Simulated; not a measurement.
**MnSb (P6_3/mmc): relaxation of cell and ions, by script**

What cell does MnSb (P6_3/mmc) relax to? Aim: a relaxation of cell and ions, for MnSb (P6_3/mmc), run from a script.

Computed with an electronic-structure code through its Python package. Level of theory: DFT r2SCAN, plane waves, PAW.

### Step 1. The system

It takes space group P6_3/mmc (No. 194, hexagonal). Conventional cell: a = 4.150 Å, b = 4.150 Å, c = 5.780 Å, α = 90.00°, β = 90.00°, γ = 120.00°. Mn (site symmetry -3m) has 6 Sb at 2.80 Å and 2 Mn at 2.89 Å as nearest neighbours. Sb (site symmetry -6m2) is surrounded by 6 Mn at 2.80 Å.

The script holds or builds the structure itself.

### Step 2. The code

File vcrelax.py:

```python
"""Cell relaxation of MnSb."""

import dft as az
from ase.data import atomic_numbers
import numpy as np
import spglib

params = {
    "occupations": "fermi_dirac",
    "smearing_width": 0.1,
    "k_spacing": 0.22,
    "functional": "r2scan",
}

def edges_and_angles(cell):
    cell = np.asarray(cell)
    a, b, c = np.linalg.norm(cell, axis=1)
    cosines = cell[1] @ cell[2] / (b * c), cell[0] @ cell[2] / (a * c), cell[0] @ cell[1] / (a * b)
    return (a, b, c, *np.degrees(np.arccos(cosines)))

vectors = np.array([
    [4.15, 0.0, 0.0],
    [-2.075, 3.594005, 0.0],
    [0.0, 0.0, 5.78],
])
crystal = (
    az.Lattice.of(vectors)
    .atom("Mn", [0.0, 0.0, 0.0])
    .atom("Mn", [0.0, 0.0, 0.5])
    .atom("Sb", [1 / 3, 2 / 3, 0.25])
    .atom("Sb", [2 / 3, 1 / 3, 0.75])
    .moments(Mn=4)
)

# edges free, angles fixed
calc = (
    crystal.calculation()
    .occupations(params["occupations"], width=params["smearing_width"])
    .spin("collinear")
    .kpoints(spacing=params["k_spacing"])
    .functional(params["functional"])
    .relax(max_steps=40, fix_cell=["angles"])
)
steps = []


def collect(event):
    if event["event"] == "relax_step":
        steps.append(event["data"])


res = calc.session().plan().execute(on_event=collect)
summary = res.report
for s in steps:
    flag = "" if s["accepted"] else "  (rejected)"
    print("step %2d  E = %.5f eV  largest force component = %.4f eV/A%s" % (s["step"], s["lagrangian_ev"], s["allowed_force_max_ev_ang"], flag))

first, last = steps[0], steps[-1]
symbols = [site.symbol for site in res.lattice.sites]
print(f"energy gained {first['lagrangian_ev'] - last['lagrangian_ev']:.4f} eV in {len(steps) - 1} steps")
for label, vectors in (("before", first["cell_ang"]), ("after", res.lattice.cell_ang)):
    print(label, "a b c (A) {:.4f} {:.4f} {:.4f}  angles {:.2f} {:.2f} {:.2f}".format(*edges_and_angles(vectors)), f" V = {abs(np.linalg.det(vectors)):.3f} A^3")
print("final stress xx yy zz (GPa, compression positive):", np.round(np.diag(summary["stress_gpa"]), 3) + 0.0)

fractions = [site.position_frac for site in res.lattice.sites]
numbers = [atomic_numbers[s] for s in symbols]
for tolerance in (1e-3, 1e-2, 1e-1):
    print(f"space group at {tolerance} A:", spglib.get_spacegroup((res.lattice.cell_ang, fractions, numbers), symprec=tolerance))

print("atom   start x y z (A)              end x y z (A)")
for symbol, a, b in zip(symbols, first["positions_ang"], last["positions_ang"]):
    print(f"{symbol:3s}", " ".join(f"{v:8.4f}" for v in a), "  ", " ".join(f"{v:8.4f}" for v in b))

change = np.array(last["positions_ang"]) @ np.linalg.inv(last["cell_ang"]) - np.array(first["positions_ang"]) @ np.linalg.inv(first["cell_ang"])
moved = np.linalg.norm(change @ np.array(last["cell_ang"]), axis=1)
print("displacement within the cell, strain taken out (A):", " ".join(f"{s}:{d:.3f}" for s, d in zip(symbols, moved)))

print(f"free energy      {summary['free_energy_ev']:.5f} eV")
print(f"per atom         {summary['free_energy_ev'] / len(res.lattice.sites):.5f} eV")
print(f"SCF iterations   {summary['n_iterations']}  (converged: {summary['converged']})")
```

### Step 3. Running it

Started as:

```sh
> python vcrelax.py
```

The log of the run:

```text
DeckWarning: basis.ecutwfc = 500 eV, auto-derived from the records' recommended cutoffs: set by Mn (their level for a meta-GGA)
DeckWarning: crystal.symmetry: narrowed to the stabiliser of the fixed cell quantities (relax.cell.fix) — unitary ops 24 → 8. The narrowing is safe, since a smaller group never makes results wrong: the run goes on under it, on as many k-points as the starting group would need, or more. Excluded: 16 operations that would move a fixed cell quantity at a test strain (relax.cell.fix fixes alpha, beta, gamma). The cell can leave their symmetry as it relaxes.
step  1  E = -20807.21891 eV  largest force component = 0.0000 eV/A
step  2  E = -20807.21935 eV  largest force component = 0.0000 eV/A
step  3  E = -20807.21934 eV  largest force component = 0.0000 eV/A
step  4  E = -20807.21941 eV  largest force component = 0.0000 eV/A
energy gained 0.0005 eV in 3 steps
before a b c (A) 4.1500 4.1500 5.7800  angles 90.00 90.00 120.00  V = 86.209 A^3
after a b c (A) 4.1442 4.1442 5.8146  angles 90.00 90.00 120.00  V = 86.486 A^3
final stress xx yy zz (GPa, compression positive): [-0.03  -0.03  -0.014]
space group at 0.001 A: P6_3/mmc (194)
space group at 0.01 A: P6_3/mmc (194)
space group at 0.1 A: P6_3/mmc (194)
atom   start x y z (A)              end x y z (A)
Mn    0.0000   0.0000   0.0000      0.0000   0.0000  -0.0000
Mn    0.0000   0.0000   2.8900      0.0000  -0.0000   2.9073
Sb    0.0000   2.3960   1.4450      0.0000   2.3927   1.4537
Sb    2.0750   1.1980   4.3350      2.0721   1.1963   4.3610
displacement within the cell, strain taken out (A): Mn:0.000 Mn:0.000 Sb:0.000 Sb:0.000
free energy      -20807.21941 eV
per atom         -5201.80485 eV
SCF iterations   12  (converged: True)
```

(Warnings from the package without file and line.)

Run time: 4.4 min. Hardware: 1 thread of Arm Neoverse V2, shared host; peak memory 0.93 GiB.

### Step 4. The run's own record

The report of the run holds:

```
                                    item         value
                       SCF cycles in all            48
                         k-points solved            63
                             plane waves          2175
                                   bands            41
                       valence electrons            60
                        free energy (eV)  -20807.21941
                        Fermi level (eV)        12.142
pressure (GPa; positive when compressed)         -0.02
```

### Step 5. Path of the relaxation

Relaxation path:

```
step  energy from step 1 (eV/cell)  largest force component (eV/Å)  pressure (GPa)  volume (Å³)
   1                        0.0000                          0.0000            0.06        86.21
   2                       -0.0004                          0.0000            0.05        86.33
   3                       -0.0004                          0.0000           -0.03        86.49
   4                       -0.0005                          0.0000           -0.02        86.49
```

Step 1 is the start. Step 4 repeats the geometry before it on a plane-wave basis chosen anew for that cell, so its energy need not be comparable with the rows above.

|  | before | after | change |
| --- | --- | --- | --- |
| a (Å) | 4.150 | 4.144 | -0.1 % |
| b (Å) | 4.150 | 4.144 | -0.1 % |
| c (Å) | 5.780 | 5.815 | +0.6 % |
| volume (Å³/atom) | 21.55 | 21.62 | +0.3 % |
| shortest distance (Å) | 2.798 | 2.800 | +0.1 % |
| space group (0.01 Å) | P6_3/mmc | P6_3/mmc | same |

### Step 6. Results

| quantity | value |
| --- | --- |
| free energy | -20807.2194 eV (-5201.8049 eV/atom) |
| moment, net / absolute | 7.43 / 8.64 μB per cell |
| moves of the relaxation | 2 |
| energy gained (ahead of the last change of basis) | 0.1 meV/atom |
| last largest force component | 0.0000 eV/Å |
| relaxed conventional cell | a = 4.144 Å, b = 4.144 Å, c = 5.815 Å, α = 90.00°, β = 90.00°, γ = 120.00° |
| space group at the end | P6_3/mmc |

**Reading.** Over 2 moves the cell grew by 0.3 % in volume, and the space group stayed P6_3/mmc. Forces vanish by symmetry, so the ions can't move, and the end may be a saddle. For a metal this k-point mesh is coarse: on a finer one energies can move by several to tens of meV an atom and pressures by half a GPa or more, differences at one mesh by less. Energies along a relaxation are free energies. Rows at an unchanged volume are solved on a plane-wave basis chosen afresh for that cell, so the energy jumps there and such rows are no steps of the walk. r2SCAN tends to overestimate the moments of itinerant magnets.
